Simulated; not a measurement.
# MoS2: a line through an energy map

Aim: follow the energy of MoS2 (P6_3/mmc, No. 194; 6 atoms in the cell) along one coordinate, amplitude of mode 16 (430 cm⁻¹), with the other held at amplitude of mode 10 (299 cm⁻¹) = −0.069 Å.

Program: an electronic-structure code. Level of theory: DFT LDA+D3(BJ), scalar-relativistic, plane waves, PAW. These are calculated values, not measurements.

### 1 The starting structure

It takes space group P6_3/mmc (No. 194, hexagonal). Conventional cell: a = 3.085 Å, b = 3.085 Å, c = 11.481 Å, α = 90.00°, β = 90.00°, γ = 120.00°. Mo (site symmetry -6m2) is surrounded by 6 S at 2.37 Å. S (site symmetry 3m) is surrounded by 3 Mo at 2.37 Å.

As a file:

```cif
data_structure
_symmetry_space_group_name_H-M 'P6_3/mmc'
_symmetry_Int_Tables_number 194
_cell_length_a 3.0848
_cell_length_b 3.0848
_cell_length_c 11.4814
_cell_angle_alpha 90.000
_cell_angle_beta 90.000
_cell_angle_gamma 120.000
_cell_volume 94.62
loop_
_atom_site_label
_atom_site_type_symbol
_atom_site_symmetry_multiplicity
_atom_site_Wyckoff_symbol
_atom_site_fract_x
_atom_site_fract_y
_atom_site_fract_z
_atom_site_occupancy
Mo1 Mo 2 c 0.33333 0.66667 0.25000 1
S1 S 4 f 0.33333 0.66667 0.61424 1
```

It is the result of an earlier relaxation at this level (volume 15.77 Å³/atom; gap on the mesh: 0.41 eV).

### 2 The scan

The energy is mapped over two normal modes frozen in (zone-centre modes of the cell shown).

- amplitude of mode 10 (299 cm⁻¹), largest displacement: 7 values from −0.103 to 0.103 Å
- amplitude of mode 16 (430 cm⁻¹), largest displacement: 7 values from −0.06 to 0.06 Å

Nothing else is relaxed (the cell and all other modes fixed). Energies count from the relaxed high-symmetry cell. Points are written as (first, second).

The modes come from a phonon run on the reference cell, made beforehand.

Displacement patterns for an amplitude of 1 (Å):

| atom | x1 | y1 | z1 | x2 | y2 | z2 |
| --- | --- | --- | --- | --- | --- | --- |
| Mo1 | 0.000 | 0.000 | 0.000 | 0.000 | 0.000 | 0.000 |
| Mo2 | 0.000 | 0.000 | 0.000 | 0.000 | 0.000 | 0.000 |
| S3 | 0.000 | 1.000 | 0.000 | 0.000 | 0.000 | 1.000 |
| S4 | 0.000 | 1.000 | 0.000 | 0.000 | 0.000 | 1.000 |
| S5 | 0.000 | -1.000 | 0.000 | 0.000 | 0.000 | -1.000 |
| S6 | 0.000 | -1.000 | 0.000 | 0.000 | 0.000 | -1.000 |

### 3 Grid point (−0.069 Å, −0.06 Å)

Input file input.yaml:

```yaml
crystal:
  lattice:
    - [3.0847526027, 0.0, 0.0]
    - [-1.5423763013, 2.6714741183, 0.0]
    - [0.0, 0.0, 11.4813913446]
  atoms:
    - { symbol: Mo, position: [0.3333333333, 0.6666666667, 0.25] }
    - { symbol: Mo, position: [0.6666666667, 0.3333333333, 0.75] }
    - { symbol: S, position: [0.3204752638, 0.6409505276, 0.6090174373] }
    - { symbol: S, position: [0.6538085971, 0.3076171942, 0.1090174373] }
    - { symbol: S, position: [0.3461914029, 0.6923828058, 0.8909825627] }
    - { symbol: S, position: [0.6795247362, 0.3590494724, 0.3909825627] }
basis:
  ecutwfc: 420
kpoints:
  mp_grid: { grid: [12, 12, 4] }
hamiltonian:
  xc: lda
  pseudopotentials: { kind: paw, paw: { folder: soft_1 } }
  dispersion: d3bj
scf:
  occupations: { method: gaussian, width: 0.05 }
output:
  forces: true
  stress: true
  eigenvalues: true
  write_density: true
  write_potential: true
  elf: true
  volumetric_format: npy
```

Started as:

```console
dft run input.yaml --threads 2 --pin off --max-ram 4096MiB --backend cpu --events-out ev --progress --plain --runs-dir out
```

Log, shortened:

```text
Warning: <dir> the record states the generating functional pbe (its physics header spells it `PBE`), which answers neither for hamiltonian.xc's functional nor for the lda family's — results may be inconsistent (PPs are generated against a specific XC)
[...]
Warning: the engine holds no damping parameters fitted to this dispersion correction and functional, so the run takes those fitted to pbe (hamiltonian.dispersion, under Limitations)
Warning: RAYON_NUM_THREADS=2 ignored (pool sized by the plan → 2); use --threads N
[...]
Pseudopotentials: kind: paw
Pseudopotential: Mo, paw, valence charge 14, recommended cutoff 420 eV (normal), <dir>
Pseudopotential: S, paw, valence charge 6, recommended cutoff 420 eV (normal), <dir>
Functional definition: SPW92
[...]
Crystal: 6 atoms, lattice volume = 94.616 Å³
Basis set: ecut = 420 eV, 1863 PW (Γ)
Bands: 32, of which v1, the nominal top of the filled ones, is band 26 counted from 1 (25 counted from 0)
Symmetry: 4 space group operations
Space group: C2/m (ITA 12), of the structure as read, at distance tolerance 4.6e-5 Å
k-points: 164 of 576
[...]
SCF iter   1: F=—  HF=-13174.106196 eV  |F-HF|=—  |Δ(HF+E_count)|=         —  Δρ=6.09e-2  dr2=4.77e0  ethr=3.10e-3  ⟨swp⟩=8.8  Hψ=27891  notcnv=0
[...]
SCF iter   7: F=-13172.387601 eV  HF=-13172.387601 eV  |F-HF|=2.97e-8  |Δ(HF+E_count)|=   5.91e-7  Δρ=9.67e-6  dr2=9.01e-8  ethr=1.92e-10  ⟨swp⟩=18.0  Hψ=46286  notcnv=0
[...]
SCF converged after 7 iterations
Free energy (F): -13172.387601 eV
[...]
E sigma→0 (E₀):  -13172.387601 eV
Entropy (-TS):   -0.000000 eV (-0.000 meV/atom)
Fermi energy:    13.130834 eV
[...]
--- Forces (eV/Å), atoms counted from 1 ---
  atom   1  Mo    -0.00000000    -0.05788120     0.00539490
  atom   2  Mo     0.00000000     0.05788120    -0.00539490
  atom   3  S      0.00000000     0.59347611     1.16901294
  atom   4  S      0.00000000     0.66125485     1.16433019
  atom   5  S     -0.00000000    -0.66125485    -1.16433019
  atom   6  S     -0.00000000    -0.59347611    -1.16901294
[...]
--- Stress (GPa, compression-positive) ---
       -3.865923      -0.000000      -0.000000
       -0.000000      -3.888243      -5.846285
       -0.000000      -5.846286     -10.132047
  P = ⅓ Tr σ = -5.9621 GPa (-59.621 kbar)
--- Band table (eV; the first three rows and the last of 164) ---
[...]
```

Run time: 33 s. Hardware: 2 threads of Arm Neoverse N1, shared host; peak memory 0.57 GiB.

Axes a, b and c in the maps are those of this run's conventional cell (a, b, c = 5.343, 3.085, 11.481 Å).

Density in a lattice plane of the grid's cell (edges 5.34 and 11.48 Å, at 0.000 of the third edge), which holds Mo and S.

Values in e/Å³, 12 rows by 6 columns:
```
0.07 0.45 0.80 0.70 0.11 0.13
0.12 0.39 1.06 0.71 0.77 0.26
0.19 0.25 0.23 1.04 7.09 1.18
0.12 0.52 1.06 0.55 0.77 0.25
0.07 0.66 0.80 0.48 0.11 0.13
0.03 0.10 0.21 0.12 0.21 0.10
0.07 0.13 0.11 0.48 0.80 0.66
0.12 0.25 0.77 0.55 1.06 0.52
0.19 1.18 7.09 1.04 0.23 0.25
0.12 0.26 0.77 0.71 1.06 0.39
0.07 0.13 0.11 0.70 0.80 0.45
0.03 0.08 0.21 0.16 0.21 0.08
```
Columns run along the first of these edges and rows up along the second, over one cell in 6 and 12 even steps from the bottom left corner. Atoms in the plane (fractional): Mo at (0.33, 0.25), Mo at (0.67, 0.75), S at (0.32, 0.61), S at (0.65, 0.11), S at (0.35, 0.89), S at (0.68, 0.39).

ELF in the same plane.

Values, 12 rows by 6 columns:
```
0.04 0.74 0.21 0.84 0.09 0.12
0.11 0.61 0.66 0.67 0.33 0.13
0.48 0.29 0.18 0.36 0.35 0.47
0.11 0.69 0.66 0.56 0.33 0.13
0.04 0.80 0.21 0.80 0.09 0.11
0.01 0.15 0.58 0.10 0.58 0.15
0.04 0.11 0.09 0.80 0.21 0.80
0.11 0.13 0.33 0.56 0.66 0.69
0.48 0.47 0.35 0.36 0.18 0.29
0.11 0.13 0.33 0.67 0.66 0.61
0.04 0.12 0.09 0.84 0.21 0.74
0.01 0.10 0.58 0.14 0.58 0.10
```
Columns run along the first of these edges and rows up along the second, over one cell in 6 and 12 even steps from the bottom left corner. Atoms in the plane (fractional): Mo at (0.33, 0.25), Mo at (0.67, 0.75), S at (0.32, 0.61), S at (0.65, 0.11), S at (0.35, 0.89), S at (0.68, 0.39).

Both are smooth fields of the valence electrons: close to the nuclei they are not physical.

Outside the cores ELF peaks at 0.93 beside S, off the lines to its neighbours, 0.9 Å from S; 0.92 in the shell around S, 0.9 Å from S; 0.86 on the S–Mo line, 0.8 Å from S.

On the map this point reads 236 meV.

### 4 Point (−0.069 Å, −0.04 Å)

Input file input.yaml:

```yaml
crystal:
  lattice:
    - [3.0847526027, 0.0, 0.0]
    - [-1.5423763013, 2.6714741183, 0.0]
    - [0.0, 0.0, 11.4813913446]
  atoms:
    - { symbol: Mo, position: [0.3333333333, 0.6666666667, 0.25] }
    - { symbol: Mo, position: [0.6666666667, 0.3333333333, 0.75] }
    - { symbol: S, position: [0.3204752638, 0.6409505276, 0.6107593865] }
    - { symbol: S, position: [0.6538085971, 0.3076171942, 0.1107593865] }
    - { symbol: S, position: [0.3461914029, 0.6923828058, 0.8892406135] }
    - { symbol: S, position: [0.6795247362, 0.3590494724, 0.3892406135] }
basis:
  ecutwfc: 420
kpoints:
  mp_grid: { grid: [12, 12, 4] }
hamiltonian:
  xc: lda
  pseudopotentials: { kind: paw, paw: { folder: soft_1 } }
  dispersion: d3bj
scf:
  occupations: { method: gaussian, width: 0.05 }
output:
  forces: true
  stress: true
  eigenvalues: true
```

Started as:

```console
dft run input.yaml --threads 2 --pin off --max-ram 4096MiB --backend cpu --events-out ev --progress --plain --runs-dir out
```

Log, shortened:

```text
[...]
SCF converged after 8 iterations
Free energy (F): -13172.465487 eV
[...]
E sigma→0 (E₀):  -13172.465487 eV
Fermi energy:    13.176770 eV
[...]
--- Forces (eV/Å), atoms counted from 1 ---
  atom   1  Mo    -0.00000000    -0.06334578     0.00566493
  atom   2  Mo     0.00000000     0.06334578    -0.00566493
  atom   3  S      0.00000000     0.62122671     0.77985904
  atom   4  S      0.00000000     0.69373863     0.77485716
  atom   5  S     -0.00000000    -0.69373863    -0.77485716
  atom   6  S     -0.00000000    -0.62122671    -0.77985904
[...]
--- Stress (GPa, compression-positive) ---
       -2.607291      -0.000000      -0.000000
       -0.000000      -2.631711      -6.169530
       -0.000000      -6.169530      -6.686168
  P = ⅓ Tr σ = -3.9751 GPa (-39.751 kbar)
--- Band table (eV; the first three rows and the last of 164) ---
[...]
```

Run time: 28 s. Hardware: 2 threads of Arm Neoverse N1, shared host; peak memory 0.58 GiB.

That is 158 meV from the zero.

### 5 The run at (−0.069 Å, −0.02 Å)

Input file input.yaml:

```yaml
crystal:
  lattice:
    - [3.0847526027, 0.0, 0.0]
    - [-1.5423763013, 2.6714741183, 0.0]
    - [0.0, 0.0, 11.4813913446]
  atoms:
    - { symbol: Mo, position: [0.3333333333, 0.6666666667, 0.25] }
    - { symbol: Mo, position: [0.6666666667, 0.3333333333, 0.75] }
    - { symbol: S, position: [0.3204752638, 0.6409505276, 0.6125013356] }
    - { symbol: S, position: [0.6538085971, 0.3076171942, 0.1125013356] }
    - { symbol: S, position: [0.3461914029, 0.6923828058, 0.8874986644] }
    - { symbol: S, position: [0.6795247362, 0.3590494724, 0.3874986644] }
basis:
  ecutwfc: 420
kpoints:
  mp_grid: { grid: [12, 12, 4] }
hamiltonian:
  xc: lda
  pseudopotentials: { kind: paw, paw: { folder: soft_1 } }
  dispersion: d3bj
scf:
  occupations: { method: gaussian, width: 0.05 }
output:
  forces: true
  stress: true
  eigenvalues: true
```

Started as:

```console
dft run input.yaml --threads 2 --pin off --max-ram 4096MiB --backend cpu --events-out ev --progress --plain --runs-dir out
```

Log, shortened:

```text
[...]
SCF converged after 8 iterations
Free energy (F): -13172.511473 eV
[...]
E sigma→0 (E₀):  -13172.511473 eV
Fermi energy:    13.224690 eV
[...]
--- Forces (eV/Å), atoms counted from 1 ---
  atom   1  Mo    -0.00000000    -0.06907717     0.00603974
  atom   2  Mo     0.00000000     0.06907717    -0.00603974
  atom   3  S      0.00000000     0.65041703     0.37178229
  atom   4  S      0.00000000     0.72796316     0.36639799
  atom   5  S     -0.00000000    -0.72796316    -0.36639799
  atom   6  S     -0.00000000    -0.65041703    -0.37178229
[...]
--- Stress (GPa, compression-positive) ---
       -1.245907      -0.000000      -0.000000
       -0.000000      -1.272993      -6.496710
       -0.000000      -6.496710      -3.076284
  P = ⅓ Tr σ = -1.8651 GPa (-18.651 kbar)
--- Band table (eV; the first three rows and the last of 164) ---
[...]
```

It took 29 s on 2 threads of Arm Neoverse N1, shared host; peak memory 0.58 GiB.

Energy on the map's scale: 112 meV.

### 6 Grid point (−0.069 Å, 0.00 Å)

Input file input.yaml:

```yaml
crystal:
  lattice:
    - [3.0847526027, 0.0, 0.0]
    - [-1.5423763013, 2.6714741183, 0.0]
    - [0.0, 0.0, 11.4813913446]
  atoms:
    - { symbol: Mo, position: [0.3333333333, 0.6666666667, 0.25] }
    - { symbol: Mo, position: [0.6666666667, 0.3333333333, 0.75] }
    - { symbol: S, position: [0.3204752638, 0.6409505276, 0.6142432848] }
    - { symbol: S, position: [0.6538085971, 0.3076171942, 0.1142432848] }
    - { symbol: S, position: [0.3461914029, 0.6923828058, 0.8857567152] }
    - { symbol: S, position: [0.6795247362, 0.3590494724, 0.3857567152] }
basis:
  ecutwfc: 420
kpoints:
  mp_grid: { grid: [12, 12, 4] }
hamiltonian:
  xc: lda
  pseudopotentials: { kind: paw, paw: { folder: soft_1 } }
  dispersion: d3bj
scf:
  occupations: { method: gaussian, width: 0.05 }
output:
  forces: true
  stress: true
  eigenvalues: true
  write_density: true
  write_potential: true
  elf: true
  volumetric_format: npy
```

Started as:

```console
dft run input.yaml --threads 2 --pin off --max-ram 4096MiB --backend cpu --events-out ev --progress --plain --runs-dir out
```

Log, shortened:

```text
[...]
SCF converged after 8 iterations
Free energy (F): -13172.524020 eV
[...]
E sigma→0 (E₀):  -13172.524020 eV
Fermi energy:    13.274512 eV
[...]
--- Forces (eV/Å), atoms counted from 1 ---
  atom   1  Mo    -0.00000000    -0.07509937     0.00644894
  atom   2  Mo     0.00000000     0.07509937    -0.00644894
  atom   3  S      0.00000000     0.68107963    -0.05579909
  atom   4  S      0.00000000     0.76398869    -0.06160453
  atom   5  S     -0.00000000    -0.76398869     0.06160453
  atom   6  S     -0.00000000    -0.68107963     0.05579909
[...]
--- Stress (GPa, compression-positive) ---
        0.222125      -0.000000      -0.000000
       -0.000000       0.191859      -6.827715
       -0.000000      -6.827715       0.694565
  P = ⅓ Tr σ = 0.3695 GPa (3.695 kbar)
--- Band table (eV; the first three rows and the last of 164) ---
[...]
```

It took 40 s on 2 threads of Arm Neoverse N1, shared host; peak memory 0.57 GiB.

The maps below are laid out on this run's own conventional cell (a, b, c = 5.343, 3.085, 11.481 Å).

Density in a lattice plane of the grid's cell (edges 5.34 and 11.48 Å, at 0.000 of the third edge), which holds Mo and S.

Ten even steps from ' ' (0.03 e/Å³) to '@' (7.09 e/Å³):
```
        ....            
      ..  ....          
      ........          
              --++--    
            ..##@@%%..  
              --++--    
      ......            
      ..  ..            
      ....              
                        
                ....    
              ..  ..    
              ......    
      --++--            
    ..%%@@##..          
      --++--            
            ........    
            ....  ..    
              ....      
                        
```
Columns run along the first of these edges and rows up along the second, over one cell in 12 and 20 even steps from the bottom left corner. Atoms in the plane (fractional): Mo at (0.33, 0.25), Mo at (0.67, 0.75), S at (0.32, 0.61), S at (0.65, 0.11), S at (0.35, 0.89), S at (0.68, 0.39).

ELF in the same plane.

Ten even steps from '0' (0.01) to '9' (0.93):
```
006999710000
017604941110
027726832111
224666367611
443211373743
235665267611
038628821111
038306831110
028999600000
001452025410
000000699982
001113860383
011112882683
211676256653
434737311234
211676366642
011123862772
001114940671
000001799960
000353135300
```
Columns run along the first of these edges and rows up along the second, over one cell in 12 and 20 even steps from the bottom left corner. Atoms in the plane (fractional): Mo at (0.33, 0.25), Mo at (0.67, 0.75), S at (0.32, 0.61), S at (0.65, 0.11), S at (0.35, 0.89), S at (0.68, 0.39).

Both are smooth fields of the valence electrons: close to the nuclei they are not physical.

Maxima of ELF outside the ion cores: 0.93 beside S, off the lines to its neighbours, 0.9 Å from S; 0.93 in the shell around S, 0.9 Å from S; 0.86 on the S–Mo line, 0.8 Å from S.

That is 99 meV from the zero.

### 7 Changing settings: xc rpbe, mixing.algorithm anderson, mixing.beta 0.2, mixing.ndim 16, ecutwfc left out

Edit input.yaml of step 6 so:

```diff
@@ -12,4 +12,2 @@
     - { symbol: S, position: [0.6795247362, 0.3590494724, 0.3857567152] }
-basis:
-  ecutwfc: 420
 kpoints:
@@ -17,3 +15,3 @@
 hamiltonian:
-  xc: lda
+  xc: rpbe
   pseudopotentials: { kind: paw, paw: { folder: soft_1 } }
@@ -22,9 +20,6 @@
   occupations: { method: gaussian, width: 0.05 }
+  mixing: { algorithm: anderson, beta: 0.2, ndim: 16 }
 output:
   forces: true
+  eigenvalues: true
   stress: true
-  eigenvalues: true
-  write_density: true
-  write_potential: true
-  elf: true
-  volumetric_format: npy
```

Started as:

```console
dft run input.yaml --threads 2 --pin off --max-ram 4096MiB --backend cpu --events-out ev --progress --plain --runs-dir out
```

Log, shortened:

```text
Warning: RAYON_NUM_THREADS=2 ignored (pool sized by the plan → 2); use --threads N
[...]
[... 3 set-up lines as earlier in the session ...]
Functional definition: RPBE
[...]
Crystal: 6 atoms, lattice volume = 94.616 Å³
Basis set: ecut = 420 eV, 1863 PW (Γ), exchange–correlation on 48×48×160 points (8 copies of the dense FFT grid, shifted against one another)
Bands: 32, of which v1, the nominal top of the filled ones, is band 26 counted from 1 (25 counted from 0)
[... 2 set-up lines as earlier in the session ...]
k-points: 164 of 576
[...]
SCF iter   1: F=—  HF=-13566.835992 eV  |F-HF|=—  |Δ(HF+E_count)|=         —  Δρ=6.16e-2  dr2=4.61e0  ethr=3.10e-3  ⟨swp⟩=9.1  Hψ=29004  notcnv=0
[...]
SCF converged after 12 iterations
Stability not checked: this state was not tested for a lower state beside it, because the mixer in use, unlike msr1, does not test its closes by its own steps (another_mixer; see scf.mixing.algorithm and scf.lower_state_search)
Free energy (F): -13565.411665 eV
[...]
E sigma→0 (E₀):  -13565.411665 eV
Fermi energy:    13.623644 eV
[...]
--- Forces (eV/Å), atoms counted from 1 ---
  atom   1  Mo    -0.00000000    -0.08011103     0.00658839
  atom   2  Mo     0.00000000     0.08011103    -0.00658839
  atom   3  S      0.00000000     0.72582385    -0.16363580
  atom   4  S      0.00000000     0.81465762    -0.16937296
  atom   5  S     -0.00000000    -0.81465762     0.16937296
  atom   6  S     -0.00000000    -0.72582385     0.16363580
[...]
--- Stress (GPa, compression-positive) ---
       -9.759902      -0.000000      -0.000000
       -0.000000      -9.827801      -7.292447
       -0.000000      -7.292447      -1.596578
  P = ⅓ Tr σ = -7.0614 GPa (-70.614 kbar)
--- Band table (eV; the first three rows and the last of 164) ---
[...]
```

It took 36 s on 2 threads of Arm Neoverse N1, shared host; peak memory 0.59 GiB.

| run | ending | energy change | pressure (GPa) | gap (eV) | force (eV/Å) | cycles | time |
| --- | --- | --- | --- | --- | --- | --- | --- |
| step 6 | converged | - | 0.4 | 0.38 | 0.77 | 8 | 40 s |
| variant | converged | not comparable | -7.1 | 0.48 | 0.83 | 12 | 36 s |

After a change of functional the difference of the totals has no physical meaning; the pressure goes from 0.4 to -7.1 GPa, the gap on the mesh goes from 0.38 to 0.48 eV and the largest force goes from 0.77 to 0.83 eV/Å. 

### 8 The run at (−0.069 Å, 0.02 Å)

Input file input.yaml:

```yaml
crystal:
  lattice:
    - [3.0847526027, 0.0, 0.0]
    - [-1.5423763013, 2.6714741183, 0.0]
    - [0.0, 0.0, 11.4813913446]
  atoms:
    - { symbol: Mo, position: [0.3333333333, 0.6666666667, 0.25] }
    - { symbol: Mo, position: [0.6666666667, 0.3333333333, 0.75] }
    - { symbol: S, position: [0.3204752638, 0.6409505276, 0.615985234] }
    - { symbol: S, position: [0.6538085971, 0.3076171942, 0.115985234] }
    - { symbol: S, position: [0.3461914029, 0.6923828058, 0.884014766] }
    - { symbol: S, position: [0.6795247362, 0.3590494724, 0.384014766] }
basis:
  ecutwfc: 420
kpoints:
  mp_grid: { grid: [12, 12, 4] }
hamiltonian:
  xc: lda
  pseudopotentials: { kind: paw, paw: { folder: soft_1 } }
  dispersion: d3bj
scf:
  occupations: { method: gaussian, width: 0.05 }
output:
  forces: true
  stress: true
  eigenvalues: true
```

Started as:

```console
dft run input.yaml --threads 2 --pin off --max-ram 4096MiB --backend cpu --events-out ev --progress --plain --runs-dir out
```

Log, shortened:

```text
[...]
SCF converged after 8 iterations
Free energy (F): -13172.501543 eV
[...]
E sigma→0 (E₀):  -13172.501543 eV
Fermi energy:    13.326140 eV
[...]
--- Forces (eV/Å), atoms counted from 1 ---
  atom   1  Mo    -0.00000000    -0.08143458     0.00688938
  atom   2  Mo     0.00000000     0.08143458    -0.00688938
  atom   3  S      0.00000000     0.71323495    -0.50350055
  atom   4  S      0.00000000     0.80186049    -0.50976359
  atom   5  S     -0.00000000    -0.80186049     0.50976359
  atom   6  S     -0.00000000    -0.71323495     0.50350055
[...]
--- Stress (GPa, compression-positive) ---
        1.800509      -0.000000      -0.000000
       -0.000000       1.766583      -7.162334
       -0.000000      -7.162334       4.623159
  P = ⅓ Tr σ = 2.7301 GPa (27.301 kbar)
--- Band table (eV; the first three rows and the last of 164) ---
[...]
```

It took 27 s on 2 threads of Arm Neoverse N1, shared host; peak memory 0.58 GiB.

On the map this point reads 122 meV.

(Part 1 of 2 ends here.)
